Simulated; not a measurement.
Molecular dynamics of Mg₉O₈

input.yaml

```yaml
accuracy: low
crystal:
  lattice:
    - [0.0, 4.1842, 4.1842]
    - [4.1842, 0.0, 4.1842]
    - [4.1842, 4.1842, 0.0]
  atoms:
    - { symbol: Mg, position: [-0.03866474, 0.01544172, -0.00760849] }
    - { symbol: O, position: [0.22853886, 0.26057534, 0.28459896] }
    - { symbol: Mg, position: [0.05184741, 0.00943714, 0.45403136] }
    - { symbol: O, position: [0.23428333, 0.26609919, 0.73469531] }
    - { symbol: Mg, position: [-0.01748338, 0.51008528, -0.01561146] }
    - { symbol: O, position: [0.18010599, 0.74047367, 0.27308063] }
    - { symbol: Mg, position: [-0.01843164, 0.5038095, 0.50486088] }
    - { symbol: O, position: [0.23999528, 0.7058175, 0.78088111] }
    - { symbol: Mg, position: [0.52201013, 0.0592766, 0.00529909] }
    - { symbol: O, position: [0.75522956, 0.21341072, 0.26003044] }
    - { symbol: Mg, position: [0.50068531, -0.00356061, 0.45464571] }
    - { symbol: O, position: [0.76276521, 0.242379, 0.70380637] }
    - { symbol: Mg, position: [0.53469422, 0.44236723, 0.03442918] }
    - { symbol: O, position: [0.76445215, 0.76028802, 0.26493762] }
    - { symbol: Mg, position: [0.52922418, 0.50567083, 0.47918275] }
    - { symbol: O, position: [0.75650982, 0.74031144, 0.71916994] }
    - { symbol: Mg, position: [0.37792973, 0.89123584, 0.90881358] }
basis:
  ecutwfc: 420.0
kpoints:
  mp_grid: { grid: [2, 2, 2] }
hamiltonian:
  xc: pbe
  pseudopotentials: { kind: paw, paw: { folder: soft_1 } }
scf:
  occupations: { method: fermi_dirac, width: 0.05 }
  lower_state_search: "off"
md:
  timestep: 1
  n_steps: 260
  ensemble: nve
  temperature: 1680.0
  initial_velocities: maxwell_boltzmann
  seed: 482541
```

Command:

```bash
$ dft run input.yaml --threads 1 --pin off --max-ram 3072MiB --backend cpu --events-out ev --progress --plain --runs-dir out
```

It goes on from the last frame of an earlier run, with new velocities.

Output, in part (step lines):

```
md step     0: t =     0.00 fs  T =  1680.0 K  F+E_penalty+E_count = -21858.58815070 eV  E_kin = 3.474509 eV  conserved = -21855.11364193 eV  (10 SCF iters)
md step     1: t =     1.00 fs  T =  1680.0 K  F+E_penalty+E_count = -21858.58855038 eV  E_kin = 3.474584 eV  conserved = -21855.11396665 eV  (10 SCF iters)
md step     2: t =     2.00 fs  T =  1667.5 K  F+E_penalty+E_count = -21858.56267317 eV  E_kin = 3.448561 eV  conserved = -21855.11411261 eV  (10 SCF iters)
md step     3: t =     3.00 fs  T =  1641.5 K  F+E_penalty+E_count = -21858.50897840 eV  E_kin = 3.394941 eV  conserved = -21855.11403733 eV  (9 SCF iters)
md step     4: t =     4.00 fs  T =  1603.1 K  F+E_penalty+E_count = -21858.42930973 eV  E_kin = 3.315563 eV  conserved = -21855.11374704 eV  (9 SCF iters)
md step     5: t =     5.00 fs  T =  1554.8 K  F+E_penalty+E_count = -21858.32888459 eV  E_kin = 3.215616 eV  conserved = -21855.11326830 eV  (6 SCF iters)
md step     6: t =     6.00 fs  T =  1500.5 K  F+E_penalty+E_count = -21858.21585172 eV  E_kin = 3.103198 eV  conserved = -21855.11265388 eV  (5 SCF iters)
md step     7: t =     7.00 fs  T =  1445.0 K  F+E_penalty+E_count = -21858.10038711 eV  E_kin = 2.988389 eV  conserved = -21855.11199819 eV  (4 SCF iters)
[... lines left out ...]
md step   259: t =   259.00 fs  T =  1343.3 K  F+E_penalty+E_count = -21857.89015432 eV  E_kin = 2.778107 eV  conserved = -21855.11204763 eV  (4 SCF iters)
md step   260: t =   260.00 fs  T =  1339.2 K  F+E_penalty+E_count = -21857.88169172 eV  E_kin = 2.769723 eV  conserved = -21855.11196854 eV  (9 SCF iters)
```

The steps, from the saved trajectory:

| time (fs) | T (K) | potential energy less start (eV) | conserved less start (meV/atom) |
| --- | --- | --- | --- |
| 0 | 1680 | 0.000 | 0.00 |
| 8 | 1393 | 0.595 | 0.13 |
| 16 | 1360 | 0.664 | 0.07 |
| 24 | 1497 | 0.379 | 0.08 |
| 32 | 1678 | 0.005 | 0.05 |
| 40 | 1581 | 0.204 | -0.02 |
| 48 | 968 | 1.476 | 0.23 |
| 56 | 1325 | 0.736 | 0.08 |
| 64 | 1717 | -0.077 | -0.06 |
| 72 | 1297 | 0.796 | 0.20 |
| 80 | 1488 | 0.398 | 0.08 |
| 88 | 1687 | -0.014 | 0.02 |
| 96 | 1524 | 0.325 | 0.14 |
| 104 | 1486 | 0.403 | 0.08 |
| 112 | 1248 | 0.896 | 0.09 |
| 120 | 1186 | 1.024 | 0.12 |
| 128 | 1194 | 1.004 | 0.01 |
| 136 | 976 | 1.460 | 0.23 |
| 144 | 1432 | 0.514 | 0.02 |
| 152 | 1465 | 0.446 | 0.06 |
| 160 | 1409 | 0.563 | 0.11 |
| 168 | 1561 | 0.247 | 0.03 |
| 176 | 1571 | 0.228 | 0.10 |
| 184 | 1611 | 0.143 | 0.06 |
| 192 | 1533 | 0.306 | 0.13 |
| 200 | 1606 | 0.154 | 0.04 |
| 208 | 1509 | 0.356 | 0.12 |
| 216 | 1562 | 0.244 | 0.04 |
| 224 | 1487 | 0.401 | 0.09 |
| 232 | 1396 | 0.589 | 0.12 |
| 240 | 1450 | 0.477 | 0.06 |
| 248 | 1401 | 0.578 | 0.10 |
| 256 | 1363 | 0.656 | 0.08 |

All steps were run. The conserved energy stayed within 0.27 meV per atom of its start (net change 0.098 meV per atom), so the integration is sound. A run of 0.26 ps of so small a system gives no equilibrium averages. Limits of this set-up: coarse k mesh, a small cell, in which the defect meets its images, low accuracy level.

Mean squared displacements from the first frame to the last, about the centre of mass: Mg 0.06 Å², O 0.09 Å².

Last frame:

```xyz
17
Lattice="0.0000 4.1842 4.1842 4.1842 0.0000 4.1842 4.1842 4.1842 0.0000" Properties=species:S:1:pos:R:3
Mg 0.127 -0.150 -0.223
O 1.959 2.069 2.129
Mg 2.077 1.937 0.198
O 4.067 4.216 2.000
Mg 2.117 0.236 2.178
O 4.375 2.212 4.053
Mg 4.282 1.933 2.154
O 6.167 4.107 4.128
Mg 0.006 2.227 2.407
O 2.175 4.257 3.965
Mg 1.938 3.976 1.987
O 4.234 6.079 4.309
Mg 1.880 2.376 4.047
O 4.248 4.289 6.276
Mg 3.882 3.998 4.323
O 6.515 6.250 6.484
Mg 7.445 5.316 5.098
```

The run took 14 min on 1 thread of Intel(R) Xeon(R) Platinum 8259CL CPU @ 2.50GHz (Skylake/Cascade Lake) (shared host), peak memory 0.6 GiB.
